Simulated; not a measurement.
# SnH₄− (doublet): wave-function methods side by side at a displaced geometry (v2), def2-SVPD

How much of the correlation energy of SnH₄− (doublet) does each wave-function method recover here?

Computed with an electronic-structure code, Gaussian basis. Level: def2-SVPD, core rule «outside noble gas», up to 9 orbitals frozen.

Plan: UHF; CCSD(T) on ROHF; CCSD(T) on UHF; BCCD(T) on ROHF; CISD as a restricted active space (open shells left free, so some higher excitations enter); CCSDT(Q) on ROHF; CCSDT(Q) on UHF.

34 further runs of the same task are left out: 10 for a known fault of the program, 9 that didn't finish, 15 set aside as unsound or not needed. Runs told in other sessions of the task aren't counted.

### 1 The geometry

The geometry is a PBE0/def2-TZVPD stationary point (not a proven minimum) with its atoms shifted at random (size 0.100 Å). No spin-orbit coupling is included. Elements past krypton take def2 core potentials.

5 atoms, charge -1, spin multiplicity 2.

Atoms are counted from 1 here; the program's logs count them from 0.

Bond lengths: Sn1–H2 1.678 Å, Sn1–H3 1.823 Å, Sn1–H4 1.701 Å, Sn1–H5 1.804 Å. Angles: H2–Sn1–H3 108.1°, H2–Sn1–H4 108.9°, H2–Sn1–H5 119.5°, H3–Sn1–H4 106.0°, H3–Sn1–H5 106.9°, H4–Sn1–H5 106.6°.

In the tables R marks a restricted open-shell determinant and U an unrestricted one; energies count from the table's Hartree-Fock row.

### 2 UHF

in.yaml reads:

```yaml
crystal:
  periodic: [false, false, false]
  atoms:
    - {symbol: Sn, position_ang: [0.003009, 0.001589, 0.000366]}
    - {symbol: H, position_ang: [0.850037, 1.025664, 1.024858]}
    - {symbol: H, position_ang: [-1.100046, -1.034063, 1.017879]}
    - {symbol: H, position_ang: [-1.014336, 0.933567, -0.995005]}
    - {symbol: H, position_ang: [0.909906, -1.112262, -1.090888]}
basis:
  gaussian: {orbitals: def2-SVPD}
total_charge: -1
magnetization: {spin_polarized: true, initial_magnetization: 1}
hamiltonian: {xc: hf}
output: {orbitals: {seedname: orbitals}}
```

Run with:

```
dft run in.yaml --threads 1 --pin off --events-out ev --progress --plain --max-ram 2393MiB
```

The log of the run:

```text
Functional definition: HF
  name "HF"
  cite "Fock, Z. Phys. 61, 126 (1930) doi:10.1007/BF01340294"
  parent pbe
  exchange = exact_x
  correlation = 0
742 factors; integrals over basis functions are off by at most 2.7e-4 eV
mean field evaluation 1: about -5864.7507 eV, gradient 1.1e1 eV
mean field evaluation 2: about -5864.7803 eV, gradient 1.1e1 eV
mean field evaluation 4: about -5865.8136 eV, gradient 1.1e0 eV
mean field evaluation 8: about -5865.8465 eV, gradient 8.5e-2 eV
mean field evaluation 16: about -5864.8490 eV, gradient 2.8e0 eV
mean field evaluation 32: about -5865.1011 eV, gradient 5.0e-1 eV
mean field evaluation 64: about -5865.4650 eV, gradient 1.2e0 eV
mean field evaluation 96: about -5864.5203 eV, gradient 2.1e-1 eV
mean field evaluation 128: about -5864.7622 eV, gradient 3.7e0 eV
a density is far from that of the atoms, so the factors are made again for it
744 factors; integrals over basis functions are off by at most 2.7e-4 eV
mean field -5865.84762192 eV, -215.5659240911 hartree, gradient 9.8e-6 eV, S^2 0.752230; 0 other end points of the search recorded, 0 dependent functions left out
reference -5865.84762192 eV, -215.5659240911 hartree; 14, 13 occupied and 50, 51 virtual orbitals, 744 factors
Total energy: -5865.84762192 eV, -215.5659240911 hartree
```

It took 2.5 s on 1 thread of Arm Neoverse V1, shared host.

From the report: ⟨S²⟩ of the determinant 0.752 (pure doublet: 0.75).

### 3 CCSD(T) on ROHF

Changes to in.yaml since step 2:

```diff
@@ -11,4 +11,4 @@
 total_charge: -1
-magnetization: {spin_polarized: true, initial_magnetization: 1}
-hamiltonian: {xc: hf}
-output: {orbitals: {seedname: orbitals}}
+magnetization: {spin_polarized: false, initial_magnetization: 1}
+correlation: {method: ccsd_t, electrons: outside_noble_gas}
+output: {forces: true}
```

Same command.

The log of the run, shortened:

```text
Functional definition: HF
  name "HF"
  cite "Fock, Z. Phys. 61, 126 (1930) doi:10.1007/BF01340294"
  parent pbe
[...]
742 factors; integrals over basis functions are off by at most 2.7e-4 eV
[...]
a density is far from that of the atoms, so the factors are made again for it
744 factors; integrals over basis functions are off by at most 2.7e-4 eV
[...]
mean field -5865.83640456 eV, -215.5655118609 hartree, gradient 2.1e-6 eV, S^2 0.750000; 14 other end points of the search recorded, 0 dependent functions left out
[...]
determinant -5865.83640456 eV, -215.5655118609 hartree, with singles and doubles -5870.04929858 eV, -215.7203328604 hartree
determinant -5865.02664613 eV, -215.5357537873 hartree, with singles and doubles -5869.27648318 eV, -215.6919324184 hartree
determinant -5864.46181802 eV, -215.5149967372 hartree, with singles and doubles -5868.75789487 eV, -215.6728746494 hartree
[...]
reference -5865.83640456 eV, -215.5655118609 hartree; 5, 4 occupied and 50, 51 virtual orbitals, 744 factors
second order -3.29965610 eV of doubles, -0.00594463 eV of singles
cycle   1  -4.17206864 eV  change   -1.7e-1 eV  update   2.8e-2
[...]
cycle  16  -4.18756873 eV  change    6.3e-8 eV  update   4.5e-7
perturbative correction -0.10730486 eV, -0.0039433810 hartree
[...]
Total energy: -5870.13127815 eV, -215.7233455543 hartree
Atom 0 at     0.003009     0.001589     0.000366 Å, force    -0.751991    -1.637119    -0.178788 eV/Å
Atom 1 at     0.850037     1.025664     1.024858 Å, force     0.723217     0.606413     0.574600 eV/Å
Atom 2 at    -1.100046    -1.034063     1.017879 Å, force     0.349290     0.319602    -0.265363 eV/Å
Atom 3 at    -1.014336     0.933567    -0.995005 Å, force    -0.359611     0.418771    -0.390031 eV/Å
Atom 4 at     0.909906    -1.112262    -1.090888 Å, force     0.039094     0.292333     0.259582 eV/Å
Dipole moment:     0.084999     0.016877     0.011027 e Å
```

It took 20 s on 1 thread of Arm Neoverse V1, shared host; peak memory 0.3 GiB.

From the report: correlation -4.2949 eV; T1 0.027; largest double amplitude 0.02.

### 4 CCSD(T) on UHF

Changes to in.yaml since step 3:

```diff
@@ -11,3 +11,3 @@
 total_charge: -1
-magnetization: {spin_polarized: false, initial_magnetization: 1}
+magnetization: {spin_polarized: true, initial_magnetization: 1}
 correlation: {method: ccsd_t, electrons: outside_noble_gas}
```

Same command.

The log of the run, shortened:

```text
Functional definition: HF
  name "HF"
  cite "Fock, Z. Phys. 61, 126 (1930) doi:10.1007/BF01340294"
  parent pbe
[...]
742 factors; integrals over basis functions are off by at most 2.7e-4 eV
[...]
a density is far from that of the atoms, so the factors are made again for it
744 factors; integrals over basis functions are off by at most 2.7e-4 eV
[...]
mean field -5865.84762192 eV, -215.5659240911 hartree, gradient 2.4e-6 eV, S^2 0.752230; 16 other end points of the search recorded, 0 dependent functions left out
determinant -5865.84762192 eV, -215.5659240911 hartree, with singles and doubles -5870.05042758 eV, -215.7203743505 hartree
determinant -5865.06364402 eV, -215.5371134347 hartree, with singles and doubles -5869.28387059 eV, -215.6922039007 hartree
determinant -5864.88069633 eV, -215.5303902313 hartree, with singles and doubles -5869.10683245 eV, -215.6856978691 hartree
[...]
reference -5865.84762192 eV, -215.5659240911 hartree; 5, 4 occupied and 50, 51 virtual orbitals, 744 factors
second order -3.29734317 eV of doubles, -0.00000000 eV of singles
cycle   1  -4.16233961 eV  change   -1.7e-1 eV  update   2.6e-2
[...]
cycle  17  -4.17692015 eV  change   -6.0e-8 eV  update   2.4e-7
perturbative correction -0.10705013 eV, -0.0039340199 hartree
[...]
Total energy: -5870.13159221 eV, -215.7233570954 hartree
Atom 0 at     0.003009     0.001589     0.000366 Å, force    -0.752150    -1.636876    -0.178571 eV/Å
Atom 1 at     0.850037     1.025664     1.024858 Å, force     0.723403     0.607199     0.575094 eV/Å
Atom 2 at    -1.100046    -1.034063     1.017879 Å, force     0.348627     0.319380    -0.264951 eV/Å
Atom 3 at    -1.014336     0.933567    -0.995005 Å, force    -0.359623     0.418790    -0.389966 eV/Å
Atom 4 at     0.909906    -1.112262    -1.090888 Å, force     0.039744     0.291507     0.258394 eV/Å
Dipole moment:     0.085093     0.016998     0.011016 e Å
```

Wall time 22 s (1 thread of Arm Neoverse V1, shared host); peak memory 0.3 GiB.

From the report: ⟨S²⟩ of the determinant 0.752 (pure doublet: 0.75); correlation -4.2840 eV; T1 0.025; largest double amplitude 0.02.

### 5 BCCD(T) on ROHF

Changes to in.yaml since step 4:

```diff
@@ -11,4 +11,3 @@
 total_charge: -1
-magnetization: {spin_polarized: true, initial_magnetization: 1}
-correlation: {method: ccsd_t, electrons: outside_noble_gas}
-output: {forces: true}
+magnetization: {spin_polarized: false, initial_magnetization: 1}
+correlation: {method: bccd_t, electrons: outside_noble_gas}
```

Same command.

The log of the run, shortened:

```text
Functional definition: HF
  name "HF"
  cite "Fock, Z. Phys. 61, 126 (1930) doi:10.1007/BF01340294"
  parent pbe
[...]
742 factors; integrals over basis functions are off by at most 2.7e-4 eV
[...]
a density is far from that of the atoms, so the factors are made again for it
744 factors; integrals over basis functions are off by at most 2.7e-4 eV
[...]
mean field -5865.83640456 eV, -215.5655118609 hartree, gradient 2.1e-6 eV, S^2 0.750000; 14 other end points of the search recorded, 0 dependent functions left out
[...]
determinant -5865.83640456 eV, -215.5655118609 hartree, with singles and doubles -5870.04929858 eV, -215.7203328604 hartree
determinant -5865.02664613 eV, -215.5357537873 hartree, with singles and doubles -5869.27648318 eV, -215.6919324184 hartree
determinant -5864.46181802 eV, -215.5149967372 hartree, with singles and doubles -5868.75789487 eV, -215.6728746494 hartree
determinant -5863.74053788 eV, -215.4884901810 hartree, with singles and doubles -5867.91310385 eV, -215.6418291522 hartree
determinant -5863.70203165 eV, -215.4870751032 hartree, with singles and doubles -5867.87765843 eV, -215.6405265571 hartree
9 core orbitals not correlated: weight in the atoms' cores, before any rotation towards them, 0.998 or more for the frozen orbitals, at most 0.001 for the correlated occupied ones
reference -5865.83640456 eV, -215.5655118609 hartree; 5, 4 occupied and 50, 51 virtual orbitals, 744 factors
second order -3.29965610 eV of doubles, -0.00594463 eV of singles
cycle   1  -4.17541933 eV  change   -1.7e-1 eV  update   2.9e-2
[...]
cycle  13  -4.18360043 eV  change   -1.0e-6 eV  update   8.8e-6
perturbative correction -0.11227955 eV, -0.0041261974 hartree
Total energy: -5870.13228455 eV, -215.7233825385 hartree
```

Wall time 14 s (1 thread of Arm Neoverse V1, shared host); peak memory 0.27 GiB.

From the report: correlation -4.2959 eV; largest double amplitude 0.03.

### 6 CISD as a restricted active space (open shells left free, so some higher excitations enter)

Changes to in.yaml since step 5:

```diff
@@ -12,2 +12,2 @@
 magnetization: {spin_polarized: false, initial_magnetization: 1}
-correlation: {method: bccd_t, electrons: outside_noble_gas}
+correlation: {active_space: {ras: {orbitals: [4, 1, 50], electrons: 9, max_holes: 2, max_particles: 2}, fixed_orbitals: true}}
```

The command is unchanged.

The log of the run, shortened:

```text
Functional definition: HF
  name "HF"
  cite "Fock, Z. Phys. 61, 126 (1930) doi:10.1007/BF01340294"
  parent pbe
[...]
742 factors; integrals over basis functions are off by at most 2.7e-4 eV
[...]
a density is far from that of the atoms, so the factors are made again for it
744 factors; integrals over basis functions are off by at most 2.7e-4 eV
[...]
mean field -5865.83640456 eV, -215.5655118609 hartree, gradient 2.1e-6 eV, S^2 0.750000; 10 other end points of the search recorded, 0 dependent functions left out
reference -5865.83640456 eV, -215.5655118609 hartree; 14, 13 occupied and 50, 51 virtual orbitals, 744 factors
state -5869.75064624 eV, -215.7093575893 hartree
Total energy: -5869.75064624 eV, -215.7093575893 hartree
```

Wall time 7 s (1 thread of Arm Neoverse V1, shared host).

From the report: 105,955 determinants.

### 7 CCSDT(Q) on ROHF

Changes to in.yaml since step 6:

```diff
@@ -12,2 +12,2 @@
 magnetization: {spin_polarized: false, initial_magnetization: 1}
-correlation: {active_space: {ras: {orbitals: [4, 1, 50], electrons: 9, max_holes: 2, max_particles: 2}, fixed_orbitals: true}}
+correlation: {method: ccsdt_q, electrons: outside_noble_gas}
```

Launched as before.

The log of the run, shortened:

```text
Functional definition: HF
  name "HF"
  cite "Fock, Z. Phys. 61, 126 (1930) doi:10.1007/BF01340294"
  parent pbe
[...]
1277 factors; integrals over basis functions are off by at most 1.2e-7 eV
[...]
a density is far from that of the atoms, so the factors are made again for it
1311 factors; integrals over basis functions are off by at most 8.6e-8 eV
[...]
mean field -5865.83647869 eV, -215.5655145850 hartree, gradient 3.7e-6 eV, S^2 0.750000; 13 other end points of the search recorded, 0 dependent functions left out
[...]
determinant -5865.83647869 eV, -215.5655145850 hartree, with singles and doubles -5870.04976877 eV, -215.7203501398 hartree
determinant -5865.02672182 eV, -215.5357565689 hartree, with singles and doubles -5869.27646913 eV, -215.6919319021 hartree
determinant -5864.83030202 eV, -215.5285382746 hartree, with singles and doubles -5869.11122528 eV, -215.6858593027 hartree
determinant -5864.46189262 eV, -215.5149994786 hartree, with singles and doubles -5868.75824520 eV, -215.6728875238 hartree
9 core orbitals not correlated: weight in the atoms' cores, before any rotation towards them, 0.998 or more for the frozen orbitals, at most 0.001 for the correlated occupied ones
reference -5865.83647869 eV, -215.5655145850 hartree; 5, 4 occupied and 50, 51 virtual orbitals, 1311 factors
second order -3.29966826 eV of doubles, -0.00594463 eV of singles
cycle   1  -3.92630427 eV  change   -6.2e-1 eV  update   7.8e-2
[...]
cycle  19  -4.32042480 eV  change    8.8e-7 eV  update   5.2e-7
perturbative correction -0.00328091 eV, -0.0001205713 hartree
Total energy: -5870.16018440 eV, -215.7244078392 hartree
```

Wall time 2.6 min (1 thread of Arm Neoverse V1, shared host); peak memory 0.74 GiB.

From the report: correlation -4.3237 eV; T1 0.029; largest double amplitude 0.03.

### 8 CCSDT(Q) on UHF

Changes to in.yaml since step 7:

```diff
@@ -11,3 +11,3 @@
 total_charge: -1
-magnetization: {spin_polarized: false, initial_magnetization: 1}
+magnetization: {spin_polarized: true, initial_magnetization: 1}
 correlation: {method: ccsdt_q, electrons: outside_noble_gas}
```

The command is unchanged.

The log of the run, shortened:

```text
Functional definition: HF
  name "HF"
  cite "Fock, Z. Phys. 61, 126 (1930) doi:10.1007/BF01340294"
  parent pbe
[...]
1277 factors; integrals over basis functions are off by at most 1.2e-7 eV
[...]
a density is far from that of the atoms, so the factors are made again for it
1311 factors; integrals over basis functions are off by at most 8.6e-8 eV
[...]
mean field -5865.84769607 eV, -215.5659268164 hartree, gradient 3.1e-6 eV, S^2 0.752230; 16 other end points of the search recorded, 0 dependent functions left out
determinant -5865.84769607 eV, -215.5659268164 hartree, with singles and doubles -5870.05051132 eV, -215.7203774279 hartree
determinant -5865.06371969 eV, -215.5371162156 hartree, with singles and doubles -5869.28395460 eV, -215.6922069878 hartree
determinant -5864.88077188 eV, -215.5303930076 hartree, with singles and doubles -5869.10691873 eV, -215.6857010399 hartree
determinant -5864.50136899 eV, -215.5164502086 hartree, with singles and doubles -5868.75770074 eV, -215.6728675152 hartree
determinant -5863.75925859 eV, -215.4891781544 hartree, with singles and doubles -5867.91355875 eV, -215.6418458694 hartree
determinant -5863.72156383 eV, -215.4877928974 hartree, with singles and doubles -5867.87736830 eV, -215.6405158948 hartree
9 core orbitals not correlated: weight in the atoms' cores, before any rotation towards them, 0.998 or more for the frozen orbitals, at most 0.001 for the correlated occupied ones
reference -5865.84769607 eV, -215.5659268164 hartree; 5, 4 occupied and 50, 51 virtual orbitals, 1311 factors
second order -3.29735523 eV of doubles, -0.00000000 eV of singles
cycle   1  -3.91779577 eV  change   -6.2e-1 eV  update   7.7e-2
[...]
cycle  20  -4.30945640 eV  change    3.0e-7 eV  update   3.4e-7
perturbative correction -0.00347885 eV, -0.0001278453 hartree
Total energy: -5870.16063132 eV, -215.7244242631 hartree
```

Run time: 2.5 min. Hardware: 1 thread of Arm Neoverse V1, shared host; peak memory 0.67 GiB.

From the report: ⟨S²⟩ of the determinant 0.752 (pure doublet: 0.75); correlation -4.3129 eV; T1 0.027; largest double amplitude 0.03.

### 9 The ladder

The yardstick is UCCSDT(Q), where the cluster series has nearly closed. Rows without a time are mean-field rows or come out of runs for another level: lower rungs of the coupled-cluster runs, or the Hartree-Fock search. The times of RCCSD(T), UCCSD(T) include forces.

```csv
method,energy from the lowest ROHF (kcal/mol),from UCCSDT(Q) (kcal/mol),time
ROHF,0.00,+99.72,
UHF,-0.26,+99.46,
RMP2,-76.23,+23.49,
UMP2,-76.30,+23.42,
RCCSD,-96.57,+3.15,
UCCSD,-96.58,+3.14,
RCCSD(T),-99.04,+0.68,20 s
UCCSD(T),-99.05,+0.67,22 s
BCCD(T),-99.07,+0.65,14 s
RCCSDT,-99.63,+0.09,
UCCSDT,-99.64,+0.08,
RCCSDT(Q),-99.71,+0.01,2.6 min
UCCSDT(Q),-99.72,0,2.5 min
```

Among the levels timed on like hardware and quicker than the yardstick, those that no quicker one beats, quickest first: BCCD(T) (14 s, +0.65 kcal/mol).

Not comparable, so not listed: CISD as a restricted active space (open shells left free, so some higher excitations enter) (they don't share determinant, frozen orbitals or solution with the rows shown, or repeat one).

### 10 Results

| quantity | value |
| --- | --- |
| UCCSDT(Q) from the ROHF energy | -4.3242 eV |
| RMP2 from UCCSDT(Q) | +23.49 kcal/mol |
| UMP2 from UCCSDT(Q) | +23.42 kcal/mol |
| RCCSD from UCCSDT(Q) | +3.15 kcal/mol |
| RCCSD(T) from UCCSDT(Q) | +0.68 kcal/mol |
| UCCSD(T) from UCCSDT(Q) | +0.67 kcal/mol |
| RCCSDT(Q) from UCCSDT(Q) | +0.01 kcal/mol |
| levels within 1 kcal/mol (43 meV) | RCCSD(T), UCCSD(T), BCCD(T), RCCSDT, UCCSDT, RCCSDT(Q) |
| T1 diagnostic | 0.027 |

What this shows: RCCSD(T) misses by +0.68 kcal/mol, 0.7 % of the correlation energy. These misses are within one basis, not against nature; the frozen cores of restricted and unrestricted runs differ, which can shift their rows. The highest orbital lies above zero: the basis alone holds the extra electron.

BCCD(T) reaches 0.65 kcal/mol from the reference in 14 s, where UCCSDT(Q) took 2.5 min.
